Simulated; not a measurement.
# Ag: superlattices, part 2 of 4

The question, for Ag: the formation energy and gap of short-period superlattices.

DFT PBEsol, scalar-relativistic, plane waves, PAW. Earlier steps stand in the parts before.

## (8) The output, continued: superlattice of 1 and 3 planes along [1 1 0]

The log, continued:

```text
iter 1 solved again at ethr=1.21e-7 eV; its pass at ethr=3.10e-3 eV (dr2=8.83e-5 eV) is discarded
SCF iter   1: F=—  HF=-44673.549899 eV  |F-HF|=—  |Δ(HF+E_count)|=         —  Δρ=3.42e-4  dr2=4.01e-5  ethr=1.21e-7  ⟨swp⟩=2.9  Hψ=29501  notcnv=0
preconditioner: auto → Kerker (q_TF=auto, 2.808 Å⁻¹)  [metal: Δε(μ)=0.003 eV  Ē_g=9.497 eV  σ=0.100 eV  W_gap=0.02  n_scr=24 (ndim 8)  ℏωp=30.3 eV  f_vac=0.000  D(μ)=5.99/eV (n_scr^D=76)]
SCF iter   2: F=—  HF=-44673.549904 eV  |F-HF|=—  |Δ(HF+E_count)|=   4.74e-6  Δρ=1.69e-4  dr2=1.15e-5  ethr=5.49e-8  ⟨swp⟩=1.0  Hψ=7392  notcnv=0
SCF iter   3: F=—  HF=-44673.549902 eV  |F-HF|=—  |Δ(HF+E_count)|=   2.03e-6  Δρ=1.65e-5  dr2=3.83e-7  ethr=1.58e-8  ⟨swp⟩=1.0  Hψ=7394  notcnv=0
iter 4 did not close the SCF: its close was put off for the readings that it lacked (scf_convergence_deferred on its scf_iter line)
SCF iter   4: F=-44673.549901 eV  HF=-44673.549902 eV  |F-HF|=5.03e-8  |Δ(HF+E_count)|=   9.18e-8  Δρ=5.68e-6  dr2=5.65e-8  ethr=5.25e-10  ⟨swp⟩=2.1  Hψ=9674  notcnv=0
iter 5 did not close the SCF: its close was put off for the readings that it lacked (scf_convergence_deferred on its scf_iter line)
SCF iter   5: F=-44673.549902 eV  HF=-44673.549902 eV  |F-HF|=3.04e-9  |Δ(HF+E_count)|=   1.02e-8  Δρ=2.35e-6  dr2=3.98e-9  ethr=7.74e-11  ⟨swp⟩=2.2  Hψ=12121  notcnv=0
SCF iter   6: F=-44673.549902 eV  HF=-44673.549902 eV  |F-HF|=1.67e-10  |Δ(HF+E_count)|=   1.12e-9  Δρ=6.08e-7  dr2=2.87e-10  ethr=5.45e-12  ⟨swp⟩=1.8  Hψ=21729  notcnv=0
SCF 6 converged in 6 iterations: F = -44673.549902 eV  dr2 = 2.87e-10
relax step   6: F+E_penalty+E_count = -44673.54990154 eV  Δ(F+E_penalty+E_count) = -7.404e-5 eV  max|allowed force component| = 1.278e-4 eV/Å  Δτ_max = 0.0005 Å  P = +0.001 GPa  Ω = 61.386 Å³  energy of the carried Pulay correction = +1.266e-4 eV  (6 SCF iters, dr2 threshold 1.13e-7 eV, accepted)
Initial wavefunctions: pseudopotential atomic-orbital guess (no wavefunctions were taken with the density)
iter 1 solved again at ethr=1.89e-8 eV; its pass at ethr=3.10e-3 eV (dr2=1.38e-5 eV) is discarded
SCF iter   1: F=—  HF=-44673.549726 eV  |F-HF|=—  |Δ(HF+E_count)|=         —  Δρ=7.12e-5  dr2=3.05e-7  ethr=1.89e-8  ⟨swp⟩=3.5  Hψ=43272  notcnv=0
SCF iter   2: F=—  HF=-44673.549736 eV  |F-HF|=—  |Δ(HF+E_count)|=   9.85e-6  Δρ=3.55e-5  dr2=6.86e-8  ethr=4.17e-10  ⟨swp⟩=2.7  Hψ=13416  notcnv=0
SCF iter   3: F=—  HF=-44673.549736 eV  |F-HF|=—  |Δ(HF+E_count)|=   2.40e-7  Δρ=3.25e-6  dr2=1.46e-9  ethr=9.40e-11  ⟨swp⟩=2.9  Hψ=14671  notcnv=0
SCF iter   4: F=—  HF=-44673.549736 eV  |F-HF|=—  |Δ(HF+E_count)|=   1.67e-9  Δρ=4.20e-7  dr2=1.42e-10  ethr=2.00e-12  ⟨swp⟩=2.8  Hψ=13344  notcnv=0
iter 5 did not close the SCF: its close was put off for the readings that it lacked (scf_convergence_deferred on its scf_iter line)
SCF iter   5: F=-44673.549736 eV  HF=-44673.549736 eV  |F-HF|=2.18e-11  |Δ(HF+E_count)|=  3.64e-11  Δρ=1.33e-7  dr2=1.91e-11  ethr=1.00e-12  ⟨swp⟩=1.0  Hψ=7392  notcnv=0
iter 6 did not close the SCF: its close was put off for the readings that it lacked (scf_convergence_deferred on its scf_iter line)
SCF iter   6: F=-44673.549736 eV  HF=-44673.549736 eV  |F-HF|=7.28e-12  |Δ(HF+E_count)|=  7.28e-12  Δρ=3.83e-8  dr2=2.47e-12  ethr=1.00e-12  ⟨swp⟩=1.0  Hψ=7392  notcnv=0
iter 7 did not close the SCF: its close was put off for the readings that it lacked (scf_convergence_deferred on its scf_iter line)
SCF iter   7: F=-44673.549736 eV  HF=-44673.549736 eV  |F-HF|=7.28e-12  |Δ(HF+E_count)|=    0.00e0  Δρ=1.23e-8  dr2=1.65e-13  ethr=1.00e-12  ⟨swp⟩=1.0  Hψ=7392  notcnv=0
iter 8 did not close the SCF: its close was put off for the readings that it lacked (scf_convergence_deferred on its scf_iter line)
SCF iter   8: F=-44673.549736 eV  HF=-44673.549736 eV  |F-HF|=1.46e-11  |Δ(HF+E_count)|=  7.28e-12  Δρ=2.63e-9  dr2=3.77e-15  ethr=1.00e-12  ⟨swp⟩=1.0  Hψ=7392  notcnv=0
SCF iter   9: F=-44673.549736 eV  HF=-44673.549736 eV  |F-HF|=0.00e0  |Δ(HF+E_count)|=  7.28e-12  Δρ=6.60e-10  dr2=1.95e-16  ethr=1.00e-12  ⟨swp⟩=1.0  Hψ=15474  notcnv=0
SCF 7 converged in 9 iterations: F = -44673.549736 eV  dr2 = 1.95e-16
relax step   7: F+E_penalty+E_count = -44673.54973609 eV  Δ(F+E_penalty+E_count) = +1.654e-4 eV  max|allowed force component| = 1.271e-4 eV/Å  Δτ_max = 0.0000 Å  P = +0.003 GPa  Ω = 61.386 Å³  stress off target by 3.97e-3 GPa  SCF on the basis re-selected at this cell (its energy is not comparable with the rows above)  (9 SCF iters)
basis re-selected at this cell: Δ(F+E_penalty+E_count) = +1.654e-4 eV, ΔP = +0.002 GPa vs the last step (what re-selecting the basis moved, of the pressure what is left beyond the Pulay correction that the steps carried, after the strain that the cell walked since its last selection, with what the two solves' SCF thresholds leave and, on support functions, any second-order correction that the steps lacked; it is no measure of the basis error at this ecutwfc). This SCF's stress stands 3.97e-3 GPa from its target on what of the cell is left free (relax.cell.stress_tol is 5.00e-2 GPa) and its largest allowed force component is 1.27e-4 eV/Å (relax.f_tol is 1.00e-2 eV/Å): within both
SCF converged after 9 iterations
Free energy (F): -44673.549736 eV
Harris-Foulkes:  -44673.549736 eV  (|F-HF|=0.00e0)
Internal energy: -44673.519807 eV  (E = F + TS)
E sigma→0 (E₀):  -44673.534771 eV
Entropy (-TS):   -0.029930 eV (-7.482 meV/atom)
Fermi energy:    21.697228 eV
--- Per-component energies (eV) ---
  E_band       = -609.779009
  E_kinetic    = 2441.937974
  E_local      = -6501.983610  (includes V_loc(G=0)·N_el)
  E_nonlocal   = 691.976710
  E_hartree    = 2591.965598
  E_xc         = -965.180945
  E_vxc        = -1142.253756  (∫ρ·V_xc dr)
  E_paw        = -31783.218954  (= ΣΔE_a)
  E_vpaw       = -1283.388377  (= ΣTr[D̂ρ^β])
  E_aug_tail   = 0.000852  (compensation charges beyond the density's cutoff)
  E_ewald      = -11150.201116
  E_core_change = 1.183683  (= ΣΔE_core)
  E_smearing   = -0.029930  (= −TS)
  E_closure    = -0.000000  (closes the sum)
  Σ components = -44673.549736   (vs F -44673.549736, Δ=0.00e0)
--- Forces (eV/Å), atoms counted from 1 ---
  atom   1  Ag     0.00000000     0.00000000     0.00000000
  atom   2  Pt    -0.00000000    -0.00000000    -0.00012707
  atom   3  Pt     0.00000000     0.00000000     0.00000000
  atom   4  Pt     0.00000000     0.00000000     0.00012707
  max |Σ_I F_I| component: 4.73e-30 eV/Å
--- Stress (GPa, compression-positive) ---
        0.003748       0.000000      -0.000000
        0.000000       0.001794      -0.000000
       -0.000000      -0.000000       0.003968
  P = ⅓ Tr σ = 0.0032 GPa (0.032 kbar)
--- Band table (eV; the first three rows and the last of 168) ---
  k-point 0: bands = ["-76.6585", "-76.4612", "-76.4501", "-69.9695", "-33.4914", "-33.4657", "-33.3978", "-30.9661", "-30.7995", "-30.7956", "-30.7333", "-30.5960", "-30.5453", "-30.5354", "-30.5329", "-30.5204", "12.1149", "14.9250", "15.3157", "16.1382", "16.2346", "16.6809", "17.2195", "17.3412", "17.6670", "17.7192", "17.7978", "18.0452", "18.0800", "19.2068", "19.5359", "19.5876", "20.1729", "20.4103", "21.5991", "21.6927", "21.9749", "22.8144", "23.2244", "23.8874", "29.9610", "31.8110", "32.0588", "33.3086"]
  k-point 1: bands = ["-76.6585", "-76.4605", "-76.4507", "-69.9695", "-33.4907", "-33.4657", "-33.3978", "-30.9660", "-30.8016", "-30.7783", "-30.7332", "-30.5974", "-30.5440", "-30.5372", "-30.5371", "-30.5312", "12.2855", "15.0315", "15.4227", "15.5956", "16.2443", "16.7151", "17.2340", "17.4990", "17.6490", "17.7532", "17.9788", "17.9831", "18.1081", "19.0950", "19.5948", "19.6342", "20.1327", "20.5200", "20.8702", "21.4422", "21.9441", "21.9758", "24.2162", "24.8485", "29.7340", "30.9079", "31.6771", "32.8634"]
  k-point 2: bands = ["-76.6585", "-76.4587", "-76.4526", "-69.9695", "-33.4893", "-33.4657", "-33.3978", "-30.9658", "-30.8038", "-30.7358", "-30.7329", "-30.5999", "-30.5803", "-30.5417", "-30.5393", "-30.5294", "12.7560", "14.6919", "15.3211", "15.7856", "15.9895", "16.8103", "16.9584", "17.7536", "17.7854", "17.8331", "18.0141", "18.1682", "18.2584", "18.8900", "19.6280", "19.7632", "19.8660", "20.0872", "20.7183", "20.9914", "21.0584", "21.8733", "25.8255", "26.2767", "29.0332", "29.7202", "30.5584", "31.8010"]
  k-point 167: bands = ["-76.6452", "-76.4458", "-76.4418", "-69.9580", "-33.5492", "-33.4744", "-33.4517", "-31.0208", "-30.9751", "-30.8059", "-30.7626", "-30.7120", "-30.6756", "-30.6082", "-30.5787", "-30.5492", "15.7504", "15.7876", "15.9100", "16.2285", "16.4520", "16.8235", "17.1795", "17.3850", "17.6302", "17.6998", "18.4110", "18.4668", "18.7172", "19.0998", "19.1464", "19.4340", "19.5762", "21.2046", "21.7626", "21.7785", "25.2371", "25.2854", "26.1876", "26.3118", "26.4741", "27.4370", "27.4439", "27.7818"]
--- Relaxed structure (6 steps of the walk, 6 accepted, 1 SCFs on fresh bases) ---
  F+E_penalty+E_count = -44673.54973609 eV   max|allowed force component| = 1.271e-4 eV/Å   (the final SCF, on the basis selected at the relaxed cell)
  cell:  # Å, volume = 61.3863 Å³
    - [2.753851701908021, 0.0, 0.0]
    - [0.0, 4.027140829511226, 0.0]
    - [0.0, 0.0, 5.535209672610404]
  atoms:
    - { symbol: Ag, position: [0.0, -3.045642319235189e-36, 0.0] }
    - { symbol: Pt, position: [0.49999999999999994, 0.5, 0.25588785496874883] }
    - { symbol: Pt, position: [0.9999999999999999, -3.045642319235189e-36, 0.5] }
    - { symbol: Pt, position: [0.49999999999999994, 0.5, 0.7441121450312511] }
--- Löwdin populations: 4 sites ---
  site symbol       q [e]
     0     Ag     18.6213
     1     Pt     17.9548
     2     Pt     17.8939
     3     Pt     17.9548
  spilling = 0.007879 (of n_electrons = 73.000000)
```

Wall time 3 min (2 threads of Intel Xeon at 2.50GHz (Skylake/Cascade Lake), shared host); peak memory 0.63 GiB.

The steps of the relaxation:

```csv
step,energy from step 1 (eV/cell),largest force component (eV/Å),pressure (GPa),volume (Å³)
1,0.0000,0.5421,-1.85,61.73
2,-0.0018,0.5980,4.94,60.37
3,-0.0273,0.0847,-2.14,62.00
4,-0.0328,0.0014,0.00,61.38
5,-0.0330,0.0048,0.06,61.37
6,-0.0331,0.0001,0.00,61.39
7,-0.0329,0.0001,0.00,61.39
```

Step 1 is the start. Step 7 repeats the geometry before on a plane-wave basis chosen anew for that cell, so the energy can jump there without any move; the table keeps such jumps.

| input's cell | before | after | change |
| --- | --- | --- | --- |
| a (Å) | 2.795 | 2.754 | -1.5 % |
| b (Å) | 3.952 | 4.027 | +1.9 % |
| c (Å) | 5.589 | 5.535 | -1.0 % |
| volume (Å³/atom) | 15.43 | 15.35 | -0.6 % |

The largest move, 0.03 Å, apart from the change of the cell, is shared by several atoms, Pt2 among them.

Site by site:

```csv
atom,Löwdin electrons
Ag1,18.62
Pt2,17.95
Pt3,17.89
Pt4,17.95
```

The Löwdin counts miss 0.58 of the 73 electrons, which the atomic orbitals do not span, so they are no charges.

Read-outs of the relaxation:

```
formation energy (meV/atom) : 41.0
volume (Å³/atom)            : 15.35
gap on the mesh (eV)        : 0
```

## (9) Next: the 4/5 superlattice along [111]

It is made as the one before and holds 4 Ag, 5 Pt.

The cell holds 4 Ag, 5 Pt: a = 2.813 Å, b = 2.813 Å, c = 20.674 Å, α = 90.00°, β = 90.00°, γ = 120.00°.

## (10) The relaxation run

input.yaml reads:

```yaml
crystal:
  lattice:
    - [2.8133780175, 0.0, 0.0]
    - [-1.4066890087, 2.4364568336, 0.0]
    - [0.0, 0.0, 20.6740217891]
  atoms:
    - { symbol: Ag, position: [0.0, 0.0, 0.0] }
    - { symbol: Ag, position: [0.3333333333, 0.6666666667, 0.1111111111] }
    - { symbol: Ag, position: [0.6666666667, 0.3333333333, 0.2222222222] }
    - { symbol: Ag, position: [1.0, 0.0, 0.3333333333] }
    - { symbol: Pt, position: [0.3333333333, 0.6666666667, 0.4444444444] }
    - { symbol: Pt, position: [0.6666666667, 0.3333333333, 0.5555555556] }
    - { symbol: Pt, position: [1.0, 0.0, 0.6666666667] }
    - { symbol: Pt, position: [0.3333333333, 0.6666666667, 0.7777777778] }
    - { symbol: Pt, position: [0.6666666667, 0.3333333333, 0.8888888889] }
basis:
  ecutwfc: 420
kpoints:
  mp_grid: { grid: [12, 12, 2] }
hamiltonian:
  xc: pbesol
scf:
  occupations: { method: gaussian, width: 0.1 }
output:
  forces: true
  stress: true
  eigenvalues: true
  populations: true
relax:
  adjacent_minimum: "off"
  f_tol: 0.01
  max_steps: 45
  cell: { stress_tol: 0.05 }
```

Started as:

```console
$ dft run input.yaml --threads 2 --pin off --max-ram 5120MiB --backend cpu --events-out ev --progress --plain --runs-dir out
```

Standard output (excerpt; [...] marks lines left out):

```text
Warning: RAYON_NUM_THREADS=2 ignored (pool sized by the plan → 2); use --threads N
[...]
[... 4 set-up lines as earlier in the session ...]
[...]
Crystal: 9 atoms, lattice volume = 141.714 Å³
[...]
relax step   4: F+E_penalty+E_count = -92008.07340326 eV  Δ(F+E_penalty+E_count) = -6.581e-3 eV  max|allowed force component| = 5.073e-2 eV/Å  Δτ_max = 0.0364 Å  P = +0.367 GPa  Ω = 140.352 Å³  energy of the carried Pulay correction = +4.638e-4 eV  (8 SCF iters, dr2 threshold 9.00e-7 eV, accepted)
[...]
SCF iter   6: F=-92008.074074 eV  HF=-92008.074075 eV  |F-HF|=8.05e-7  |Δ(HF+E_count)|=   2.96e-7  Δρ=8.72e-6  dr2=8.41e-7  ethr=5.09e-10  ⟨swp⟩=5.0  Hψ=12210  notcnv=0
[...]
```

(Continued in part 3 of 4.)
